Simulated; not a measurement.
Debugging a convergence test of the k-point mesh of Li3Zn, space group Fm-3m (unnamed code's Python interface).

Input file `POSCAR_li3zn`:
```text
Li3Zn
1.0
   0.00000000    3.17186115    3.17186115
   3.17186115    0.00000000    3.17186115
   3.17186115    3.17186115    0.00000000
Li Zn
3 1
Direct
   0.25000000    0.25000000    0.25000000
   0.75000000    0.75000000    0.75000000
   0.50000000    0.50000000    0.50000000
   0.00000000    0.00000000    0.00000000
```

`li3zn_kconv.py`
```python
'''k-point test for Li3Zn.'''

import dft as az
from ase.io import read

atoms = read('POSCAR_li3zn', format='cif')
xtal = az.Crystal.from_ase(atoms)

model = (
    xtal.calculation()
    .functional('LDA')
    .basis(470)
    .occupations('Methfessel-Paxton')
    .forces()
    .stress()
)

rows = []
for value in [1.0, 0.6, 0.4, 0.3]:
    rep = model.kpoints(spacing=value).run(threads=1).report
    rows.append((value, rep['free_energy_ev'] / len(rep['lattice']['sites']), rep['n_iterations'], sum(rep['stress_gpa'][i][i] for i in range(3)) / 3, max(abs(f) for row in rep['forces_ev_ang'] for f in row), rep['n_kpoints']))

print('spacing (1/A)   F/atom (eV)    iterations       P (GPa)  max component (eV/A)      k-points')
for row in rows:
    print(f'{str(row[0]):>12s}  {row[1]:12.5f}  {row[2]:12d}  {row[3]:12.3f}  {row[4]:20.4f}  {row[5]:12d}')

# differences from the last row
for row in rows[:-1]:
    shift = 1000 * (row[1] - rows[-1][1])
    print(f'{row[0]}: {shift:+.2f} meV/atom' + ('  (within 2 meV)' if abs(shift) < 2 else ''))
```

```console
$ python li3zn_kconv.py
Traceback (most recent call last):
  File "li3zn_kconv.py", line 6, in <module>
    atoms = read('POSCAR_li3zn', format='cif')
  ...
AssertionError
$ echo $?
1
```
(Library frames cut from the traceback.)

Find the fault and give the corrected script.

The fault: the file is read under the wrong format. The change:

```diff
--- before
+++ after
@@ -5,3 +5,3 @@
 
-atoms = read('POSCAR_li3zn', format='cif')
+atoms = read('POSCAR_li3zn', format='vasp')
 xtal = az.Crystal.from_ase(atoms)
```

The mended script runs so:

```console
$ python li3zn_kconv.py
spacing (1/A)   F/atom (eV)    iterations       P (GPa)  max component (eV/A)      k-points
         1.0    -963.06398             6        -3.983                0.0000             3
         0.6    -962.90978             6        -0.987                0.0000             4
         0.4    -962.87817             6        -1.831                0.0000            10
         0.3    -962.88528             6        -1.728                0.0000            16
1.0: -178.69 meV/atom
0.6: -24.50 meV/atom
0.4: +7.12 meV/atom
```

Caveats:
- Forces vanish by symmetry here and test nothing.
- Pressure is positive in compression.
- The structure comes from a database of computed cells and needn't be a stable or known phase.
- Shifts are counted from the finest mesh, which is itself no proven limit.
- It ran for 4.4 s on 1 thread of Intel(R) Xeon(R) Processor @ 2.30GHz, on a shared host, peak memory 0.56 GiB.
